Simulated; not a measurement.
# Ta3N: a trial structure relaxed, part 2 of 3

Where does Ta3N go from the start given, Cu3Pd type (P4/mmm, No. 123)?

DFT PBE, scalar-relativistic, plane waves, PAW. The steps go on from the part before.

**4. A loose first relaxation (candidate A)**

Input file input.yaml:

```yaml
crystal:
  lattice:
    - [4.4121224547, 0.0, 0.0]
    - [0.0, 4.4121224547, 0.0]
    - [0.0, 0.0, 3.1979559464]
  atoms:
    - { symbol: Ta, position: [0.0, 0.5, 0.5] }
    - { symbol: Ta, position: [0.5, 0.0, 0.5] }
    - { symbol: Ta, position: [0.5, 0.5, 0.0] }
    - { symbol: "N", position: [0.0, 0.0, 0.0] }
basis:
  ecutwfc: 420
kpoints:
  mp_grid: { grid: [4, 4, 6] }
hamiltonian:
  xc: pbe
scf:
  occupations: { method: gaussian, width: 0.1 }
  lower_state_search: "off"
output:
  forces: true
  stress: true
  eigenvalues: true
relax:
  adjacent_minimum: "off"
  f_tol: 0.04
  max_steps: 70
  cell: { stress_tol: 0.4 }
```

On the command line:

```console
dft run input.yaml --threads 1 --pin off --max-ram 2560MiB --backend cpu --events-out ev --progress --plain --runs-dir out
```

What it wrote:

```text
Warning: RAYON_NUM_THREADS=1 ignored (pool sized by the plan → 1); use --threads N
Engine: dft, x86_64-unknown-linux-gnu
Pseudopotentials: kind: paw
Pseudopotential: Ta, paw, valence charge 13, recommended cutoff 420 eV (normal), Ta.paw
Pseudopotential: N, paw, valence charge 5, recommended cutoff 420 eV (normal), N.paw
Functional definition: PBE
  parameter kappa = 0.804
  parameter beta = 0.06672455060314922
  exchange = pbe_x(kappa = kappa, mu = beta*pi^2/3)
  correlation = pbe_c(beta = beta)
Crystal: 4 atoms, lattice volume = 62.254 Å³
Basis set: ecut = 420 eV, 1227 PW (Γ), exchange–correlation on 60×60×48 points (8 copies of the dense FFT grid, shifted against one another)
Bands: 27, of which v1, the nominal top of the filled ones, is band 22 counted from 1 (21 counted from 0)
Symmetry: 16 space group operations
Space group: P4/mmm (ITA 123), of the structure as read, at distance tolerance 4.0e-5 Å
k-points: 24 of 96
Non-local potential: Ta, projectors of the file, l = 0: 3, l = 1: 2, l = 2: 2, l = 3: 1
Non-local potential: N, projectors of the file, l = 0: 2, l = 1: 2, l = 2: 1
PAW form: soft (Blöchl's): semilocal exchange-correlation on the pseudo side does not see the compensation charge
PAW one-centre angular grid: Ta, 590 points (default); XC on 64 Gauss nodes
PAW one-centre angular grid: N, 110 points (default); XC on 64 Gauss nodes
Initial density: superposition of atomic densities (neutral atoms: chi_scale 0, normalization atom), corrected by the library's trained network
Initial wavefunctions: pseudopotential atomic-orbital guess
Functional: x = pbe(κ = 0.804, μ = 0.2195149727645171), c = pbe(β = 0.06672455060314922)
SCF iter   1: F=—  HF=-30177.674233 eV  |F-HF|=—  |Δ(HF+E_count)|=         —  Δρ=8.91e-3  dr2=4.85e-2  ethr=1.77e-3  ⟨swp⟩=4.9  Hψ=2702  notcnv=0
preconditioner: auto → Kerker (q_TF=auto, 2.575 Å⁻¹)  [metal: Δε(μ)=0.100 eV  Ē_g=5.638 eV  σ=0.100 eV  W_gap=0.48  n_scr=18 (ndim 8)  ℏωp=21.0 eV  f_vac=0.000  D(μ)=1.42/eV (n_scr^D=10)]
SCF iter   2: F=—  HF=-30177.668811 eV  |F-HF|=—  |Δ(HF+E_count)|=   5.42e-3  Δρ=4.84e-3  dr2=1.54e-2  ethr=1.10e-4  ⟨swp⟩=1.0  Hψ=840  notcnv=0
SCF iter   3: F=—  HF=-30177.666334 eV  |F-HF|=—  |Δ(HF+E_count)|=   2.48e-3  Δρ=7.37e-4  dr2=6.28e-4  ethr=3.50e-5  ⟨swp⟩=2.2  Hψ=844  notcnv=0
SCF iter   4: F=—  HF=-30177.666189 eV  |F-HF|=—  |Δ(HF+E_count)|=   1.46e-4  Δρ=1.90e-4  dr2=3.83e-5  ethr=1.43e-6  ⟨swp⟩=2.2  Hψ=874  notcnv=0
SCF iter   5: F=—  HF=-30177.666175 eV  |F-HF|=—  |Δ(HF+E_count)|=   1.36e-5  Δρ=4.69e-5  dr2=1.25e-6  ethr=8.71e-8  ⟨swp⟩=2.0  Hψ=844  notcnv=0
SCF iter   6: F=-30177.666175 eV  HF=-30177.666175 eV  |F-HF|=3.65e-9  |Δ(HF+E_count)|=   1.85e-7  Δρ=1.05e-5  dr2=7.55e-8  ethr=2.27e-10  ⟨swp⟩=7.0  Hψ=2819  notcnv=0
SCF 1 converged in 6 iterations: F = -30177.666175 eV  dr2 = 7.55e-8
relax step   1: F+E_penalty+E_count = -30177.66617532 eV  Δ(F+E_penalty+E_count) = +0.000e0 eV  max|allowed force component| = 1.321e-29 eV/Å  Δτ_max = 0.0000 Å  P = -0.341 GPa  Ω = 62.254 Å³  (6 SCF iters, dr2 threshold 1.00e-7 eV, accepted)
Crystal: 4 atoms, lattice volume = 61.906 Å³
Initial density: handed on by an earlier stage of this run
Initial wavefunctions: those handed on with the density
iter 1 solved again at ethr=2.02e-5 eV; its pass at ethr=3.10e-3 eV (dr2=8.88e-3 eV) is discarded
SCF iter   1: F=—  HF=-30177.655020 eV  |F-HF|=—  |Δ(HF+E_count)|=         —  Δρ=3.39e-3  dr2=8.95e-3  ethr=2.02e-5  ⟨swp⟩=1.3  Hψ=3764  notcnv=0
preconditioner: auto → Kerker (q_TF=auto, 2.577 Å⁻¹)  [metal: Δε(μ)=0.045 eV  Ē_g=5.656 eV  σ=0.100 eV  W_gap=0.25  n_scr=18 (ndim 8)  ℏωp=21.1 eV  f_vac=0.000  D(μ)=1.74/eV (n_scr^D=10)]
SCF iter   2: F=—  HF=-30177.653734 eV  |F-HF|=—  |Δ(HF+E_count)|=   1.29e-3  Δρ=1.73e-3  dr2=2.21e-3  ethr=2.02e-5  ⟨swp⟩=1.3  Hψ=657  notcnv=0
SCF iter   3: F=—  HF=-30177.653301 eV  |F-HF|=—  |Δ(HF+E_count)|=   4.33e-4  Δρ=2.60e-4  dr2=5.86e-5  ethr=5.01e-6  ⟨swp⟩=2.0  Hψ=783  notcnv=0
SCF iter   4: F=—  HF=-30177.653244 eV  |F-HF|=—  |Δ(HF+E_count)|=   5.62e-5  Δρ=6.05e-5  dr2=2.91e-6  ethr=1.33e-7  ⟨swp⟩=2.2  Hψ=891  notcnv=0
iter 5 did not close the SCF: its close was put off for the readings that it lacked (scf_convergence_deferred on its scf_iter line)
SCF iter   5: F=-30177.653244 eV  HF=-30177.653244 eV  |F-HF|=8.62e-8  |Δ(HF+E_count)|=   5.58e-7  Δρ=1.18e-5  dr2=1.59e-7  ethr=6.62e-9  ⟨swp⟩=2.4  Hψ=986  notcnv=0
SCF iter   6: F=-30177.653244 eV  HF=-30177.653244 eV  |F-HF|=2.38e-9  |Δ(HF+E_count)|=   2.03e-8  Δρ=3.18e-6  dr2=7.20e-9  ethr=3.62e-10  ⟨swp⟩=3.2  Hψ=2255  notcnv=0
the search or the solves at the SCF's close seem to have found levels that the self-consistency loop had missed (the run counts 1). By its estimate they hold under 1e-12 electrons; where the run keeps them, the occupations were computed again with them
SCF 2 converged in 6 iterations: F = -30177.653244 eV  dr2 = 7.20e-9
relax step   2: F+E_penalty+E_count = -30177.65324391 eV  Δ(F+E_penalty+E_count) = +1.293e-2 eV  max|allowed force component| = 1.292e-29 eV/Å  Δτ_max = 0.0000 Å  P = +0.805 GPa  Ω = 61.906 Å³  energy of the carried Pulay correction = +4.886e-4 eV  (6 SCF iters, dr2 threshold 4.00e-7 eV, rejected (line search))
Crystal: 4 atoms, lattice volume = 62.164 Å³
iter 1 solved again at ethr=1.11e-5 eV; its pass at ethr=3.10e-3 eV (dr2=4.87e-3 eV) is discarded
SCF iter   1: F=—  HF=-30177.668973 eV  |F-HF|=—  |Δ(HF+E_count)|=         —  Δρ=2.60e-3  dr2=5.02e-3  ethr=1.11e-5  ⟨swp⟩=2.0  Hψ=3717  notcnv=0
preconditioner: auto → Kerker (q_TF=auto, 2.576 Å⁻¹)  [metal: Δε(μ)=0.070 eV  Ē_g=5.646 eV  σ=0.100 eV  W_gap=0.35  n_scr=18 (ndim 8)  ℏωp=21.1 eV  f_vac=0.000  D(μ)=1.80/eV (n_scr^D=10)]
SCF iter   2: F=—  HF=-30177.668235 eV  |F-HF|=—  |Δ(HF+E_count)|=   7.38e-4  Δρ=1.32e-3  dr2=1.16e-3  ethr=1.11e-5  ⟨swp⟩=1.6  Hψ=681  notcnv=0
SCF iter   3: F=—  HF=-30177.667993 eV  |F-HF|=—  |Δ(HF+E_count)|=   2.42e-4  Δρ=2.18e-4  dr2=3.83e-5  ethr=2.64e-6  ⟨swp⟩=2.0  Hψ=780  notcnv=0
SCF iter   4: F=—  HF=-30177.667974 eV  |F-HF|=—  |Δ(HF+E_count)|=   1.88e-5  Δρ=4.72e-5  dr2=1.18e-6  ethr=8.70e-8  ⟨swp⟩=2.0  Hψ=809  notcnv=0
SCF iter   5: F=—  HF=-30177.667974 eV  |F-HF|=—  |Δ(HF+E_count)|=   1.32e-7  Δρ=6.85e-6  dr2=5.21e-8  ethr=2.67e-9  ⟨swp⟩=2.2  Hψ=904  notcnv=0
SCF iter   6: F=—  HF=-30177.667974 eV  |F-HF|=—  |Δ(HF+E_count)|=   4.97e-9  Δρ=2.27e-6  dr2=4.59e-9  ethr=1.19e-10  ⟨swp⟩=2.0  Hψ=808  notcnv=0
SCF iter   7: F=-30177.667974 eV  HF=-30177.667974 eV  |F-HF|=8.37e-11  |Δ(HF+E_count)|=  9.79e-10  Δρ=5.36e-7  dr2=2.56e-10  ethr=5.82e-12  ⟨swp⟩=4.4  Hψ=2134  notcnv=0
the search or the solves at the SCF's close seem to have found levels that the self-consistency loop had missed (the run counts 2). By its estimate they hold under 1e-12 electrons; where the run keeps them, the occupations were computed again with them
SCF 3 converged in 7 iterations: F = -30177.667974 eV  dr2 = 2.56e-10
relax step   3: F+E_penalty+E_count = -30177.66797386 eV  Δ(F+E_penalty+E_count) = -1.799e-3 eV  max|allowed force component| = 1.371e-29 eV/Å  Δτ_max = 0.0000 Å  P = -0.094 GPa  Ω = 62.164 Å³  energy of the carried Pulay correction = +1.243e-4 eV  (7 SCF iters, accepted)
Initial wavefunctions: pseudopotential atomic-orbital guess (no wavefunctions were taken with the density)
iter 1 solved again at ethr=8.86e-9 eV; its pass at ethr=3.10e-3 eV (dr2=3.90e-6 eV) is discarded
SCF iter   1: F=—  HF=-30177.667817 eV  |F-HF|=—  |Δ(HF+E_count)|=         —  Δρ=3.31e-5  dr2=3.00e-8  ethr=8.86e-9  ⟨swp⟩=3.7  Hψ=4738  notcnv=0
preconditioner: auto → Kerker (q_TF=auto, 2.576 Å⁻¹)  [metal: Δε(μ)=0.049 eV  Ē_g=5.652 eV  σ=0.100 eV  W_gap=0.26  n_scr=18 (ndim 8)  ℏωp=21.1 eV  f_vac=0.000  D(μ)=1.71/eV (n_scr^D=10)]
SCF iter   2: F=—  HF=-30177.667804 eV  |F-HF|=—  |Δ(HF+E_count)|=   1.25e-5  Δρ=1.70e-5  dr2=7.41e-9  ethr=6.82e-11  ⟨swp⟩=2.0  Hψ=1096  notcnv=0
iter 3 did not close the SCF: its close was put off for the readings that it lacked (scf_convergence_deferred on its scf_iter line)
SCF iter   3: F=-30177.667805 eV  HF=-30177.667805 eV  |F-HF|=1.35e-9  |Δ(HF+E_count)|=   3.92e-7  Δρ=1.17e-6  dr2=1.33e-10  ethr=1.68e-11  ⟨swp⟩=2.0  Hψ=853  notcnv=0
iter 4 did not close the SCF: its close was put off for the readings that it lacked (scf_convergence_deferred on its scf_iter line)
SCF iter   4: F=-30177.667805 eV  HF=-30177.667805 eV  |F-HF|=3.64e-12  |Δ(HF+E_count)|=   1.42e-9  Δρ=1.56e-7  dr2=1.89e-11  ethr=1.00e-12  ⟨swp⟩=2.0  Hψ=753  notcnv=0
iter 5 did not close the SCF: its close was put off for the readings that it lacked (scf_convergence_deferred on its scf_iter line)
SCF iter   5: F=-30177.667805 eV  HF=-30177.667805 eV  |F-HF|=1.46e-11  |Δ(HF+E_count)|=  7.28e-12  Δρ=3.39e-8  dr2=1.21e-12  ethr=1.00e-12  ⟨swp⟩=1.0  Hψ=648  notcnv=0
iter 6 did not close the SCF: its close was put off for the readings that it lacked (scf_convergence_deferred on its scf_iter line)
SCF iter   6: F=-30177.667805 eV  HF=-30177.667805 eV  |F-HF|=1.82e-11  |Δ(HF+E_count)|=  7.28e-12  Δρ=7.72e-9  dr2=3.38e-14  ethr=1.00e-12  ⟨swp⟩=1.0  Hψ=648  notcnv=0
SCF iter   7: F=-30177.667805 eV  HF=-30177.667805 eV  |F-HF|=3.64e-12  |Δ(HF+E_count)|=  7.28e-12  Δρ=2.11e-9  dr2=2.21e-15  ethr=1.00e-12  ⟨swp⟩=1.0  Hψ=1392  notcnv=0
SCF 4 converged in 7 iterations: F = -30177.667805 eV  dr2 = 2.21e-15
relax step   4: F+E_penalty+E_count = -30177.66780460 eV  Δ(F+E_penalty+E_count) = +1.693e-4 eV  max|allowed force component| = 3.116e-29 eV/Å  Δτ_max = 0.0000 Å  P = -0.096 GPa  Ω = 62.164 Å³  stress off target by 2.31e-1 GPa  SCF on the basis re-selected at this cell (its energy is not comparable with the rows above)  (7 SCF iters)
basis re-selected at this cell: Δ(F+E_penalty+E_count) = +1.693e-4 eV, ΔP = -0.002 GPa vs the last step (what re-selecting the basis moved, of the pressure what is left beyond the Pulay correction that the steps carried, after the strain that the cell walked since its last selection, with what the two solves' SCF thresholds leave and, on support functions, any second-order correction that the steps lacked; it is no measure of the basis error at this ecutwfc). This SCF's stress stands 2.31e-1 GPa from its target on what of the cell is left free (relax.cell.stress_tol is 4.00e-1 GPa) and its largest allowed force component is 3.12e-29 eV/Å (relax.f_tol is 4.00e-2 eV/Å): within both
SCF converged after 7 iterations
Free energy (F): -30177.667805 eV
Harris-Foulkes:  -30177.667805 eV  (|F-HF|=3.64e-12)
Internal energy: -30177.659258 eV  (E = F + TS)
E sigma→0 (E₀):  -30177.663531 eV
Entropy (-TS):   -0.008547 eV (-2.137 meV/atom)
Fermi energy:    17.705727 eV
--- Per-component energies (eV) ---
  E_band       = -319.518166
  E_kinetic    = 1221.979667
  E_local      = -1898.029005  (includes V_loc(G=0)·N_el)
  E_nonlocal   = 92.971039
  E_hartree    = 653.451063
  E_xc         = -713.901933
  E_vxc        = -686.481979  (∫ρ·V_xc dr)
  E_paw        = -25316.225177  (= ΣΔE_a)
  E_vpaw       = -356.860600  (= ΣTr[D̂ρ^β])
  E_aug_tail   = 0.000586  (compensation charges beyond the density's cutoff)
  E_ewald      = -4217.905497
  E_smearing   = -0.008547  (= −TS)
  E_closure    = 0.000000  (closes the sum)
  Σ components = -30177.667805   (vs F -30177.667805, Δ=0.00e0)
--- Forces (eV/Å), atoms counted from 1 ---
  atom   1  Ta     0.00000000     0.00000000     0.00000000
  atom   2  Ta     0.00000000    -0.00000000     0.00000000
  atom   3  Ta     0.00000000     0.00000000     0.00000000
  atom   4  N      0.00000000     0.00000000     0.00000000
  max |Σ_I F_I| component: 7.73e-29 eV/Å
--- Stress (GPa, compression-positive) ---
       -0.028111       0.000000       0.000000
        0.000000      -0.028111       0.000000
        0.000000       0.000000      -0.231185
  P = ⅓ Tr σ = -0.0958 GPa (-0.958 kbar)
--- Band table (eV; the first three rows and the last of 24) ---
  k-point 0: bands = ["-50.2435", "-50.1960", "-49.1393", "-17.2264", "-17.2264", "-16.8011", "-16.8011", "-16.7528", "-16.5122", "-15.4241", "-15.3863", "-15.3863", "3.2545", "10.8816", "13.6133", "13.8504", "14.0106", "14.4651", "14.4651", "16.0574", "16.0574", "16.1996", "17.1848", "19.7810", "20.3254", "20.3254", "22.1744"]
  k-point 1: bands = ["-50.2368", "-50.1928", "-49.1399", "-17.1630", "-17.1630", "-16.7918", "-16.7692", "-16.7692", "-16.5875", "-15.5554", "-15.4789", "-15.4789", "3.4735", "11.5036", "14.0504", "14.0504", "14.1892", "14.3215", "14.3719", "14.7248", "16.2645", "16.2645", "18.9399", "20.1010", "20.4628", "20.4628", "21.3719"]
  k-point 2: bands = ["-50.2231", "-50.1864", "-49.1412", "-17.0445", "-17.0445", "-16.8592", "-16.7351", "-16.6525", "-16.6525", "-15.8204", "-15.7088", "-15.7088", "3.9593", "11.9950", "13.4292", "13.4292", "13.7275", "15.1633", "16.0961", "16.2601", "16.6739", "16.6739", "19.1732", "19.1732", "19.6784", "20.4753", "20.8334"]
  k-point 23: bands = ["-50.1997", "-50.1997", "-49.1419", "-17.3365", "-17.1416", "-17.1416", "-17.1255", "-16.7539", "-16.3853", "-15.5226", "-15.5226", "-15.3160", "3.9485", "13.1784", "13.1784", "13.4995", "13.6750", "14.5617", "14.5617", "15.3739", "16.3567", "17.8108", "17.8108", "19.1970", "19.8610", "22.4747", "22.4747"]
--- Relaxed structure (3 steps of the walk, 2 accepted, 1 SCFs on fresh bases) ---
  F+E_penalty+E_count = -30177.66780460 eV   max|allowed force component| = 3.116e-29 eV/Å   (the final SCF, on the basis selected at the relaxed cell)
  cell:  # Å, volume = 62.1640 Å³
    - [4.419201897585081, 0.0, 0.0]
    - [0.0, 4.419201897585081, 0.0]
    - [0.0, 0.0, 3.183107800284663]
  atoms:
    - { symbol: Ta, position: [5.328475639066163e-39, 0.5, 0.49999999999999994] }
    - { symbol: Ta, position: [0.5, -1.3321189097665407e-39, 0.49999999999999994] }
    - { symbol: Ta, position: [0.5, 0.5, 0.0] }
    - { symbol: N, position: [5.328475639066163e-39, -1.3321189097665407e-39, 0.0] }
```

It took 5.6 s on 1 thread of Intel Xeon 6975P-C (Granite Rapids), shared host; peak memory 0.4 GiB.

Relaxation path:

```csv
step,E - E(step 1) (eV/cell),largest force component (eV/Å),pressure (GPa),volume (Å³)
1,0.0000,0.0000,-0.34,62.25
2,0.0129,0.0000,0.81,61.91
3,-0.0018,0.0000,-0.09,62.16
4,-0.0016,0.0000,-0.10,62.16
```

Step 1 is the start. Step 4 repeats the geometry before it on a plane-wave basis chosen anew for that cell, so its energy need not be comparable with the rows above. Step 2 was tried and not accepted.

|  | before | after | change |
| --- | --- | --- | --- |
| a (Å) | 4.412 | 4.419 | +0.2 % |
| b (Å) | 4.412 | 4.419 | +0.2 % |
| c (Å) | 3.198 | 3.183 | -0.5 % |
| volume (Å³/atom) | 15.56 | 15.54 | -0.1 % |
| shortest distance (Å) | 2.725 | 2.723 | -0.1 % |
| space group (0.01 Å) | P4/mmm | P4/mmm | same |

Forces and stress were held to the start's 16 operations: a distortion of lower symmetry was not tested.

(Part 2 of 3 ends here.)
